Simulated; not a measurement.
## GaN, space group F-43m: a dielectric-dependent hybrid calculation

Run with the DFT code, driven from Python.

The script, `ddh_gan.py`:
```python
"""Dielectric-dependent hybrid for GaN."""

import dft as az
import numpy as np


def count_gap(report):
    # lowest empty less highest filled band, counting bands; zero where they overlap
    return max(report.get("gap_by_band_count_ev") or 0.0, 0.0)


def main() -> None:
    lattice = az.Lattice.of(
        (0.0, 2.253501, 2.253501),
        (2.253501, 0.0, 2.253501),
        (2.253501, 2.253501, 0.0),
    )
    sites = [
        ("Ga", (0.0, 0.0, 0.0)),
        ("N", (0.75, 0.75, 0.75)),
    ]
    crystal = az.Crystal(lattice=lattice)
    for symbol, position in sites:
        crystal = crystal.atom(symbol, position)

    calc = (
        crystal.calculation()
        .basis(31 * az.Ry)
        .kpoints(4, 4, 4)
        .occupations("fixed")
        .band_table()
    )
    semilocal = calc.functional("pbe").run(threads=1).report
    hybrid = calc.functional(exchange="pbe", correlation="pbe", exact_fraction="inverse_dielectric").run(threads=1).report
    alpha = hybrid["hybrid"]["exact_exchange_fraction"]
    print(f"fraction of exact exchange {alpha:.4f}, so eps_inf = {1 / alpha:.2f}")
    print(f"gap by band count: {count_gap(semilocal):.3f} eV semilocal, {count_gap(hybrid):.3f} eV hybrid")


if __name__ == "__main__":
    main()
```

Output of `python ddh_gan.py`:
```text
fraction of exact exchange 0.1677, so eps_inf = 5.96
gap by band count: 1.697 eV semilocal, 3.038 eV hybrid
```

The fraction is 0.1677, one over a mean dielectric constant (a third of the trace) of 5.96. It opens the gap from 1.697 to 3.038 eV, by 1.34 eV.

Energy and stress may still move on a finer k-point mesh. This cell is a computed structure, which may not be the phase found in nature. Levels are Kohn-Sham eigenvalues on this mesh, without spin-orbit coupling. The gaps are those of a coarse mesh; the run finds the dielectric constant of the semilocal functional on meshes of its own. Hardware and time: 27 s on 1 thread of Intel(R) Xeon(R) Platinum 8259CL CPU @ 2.50GHz (Skylake/Cascade Lake), on a shared host, peak memory 0.64 GiB.
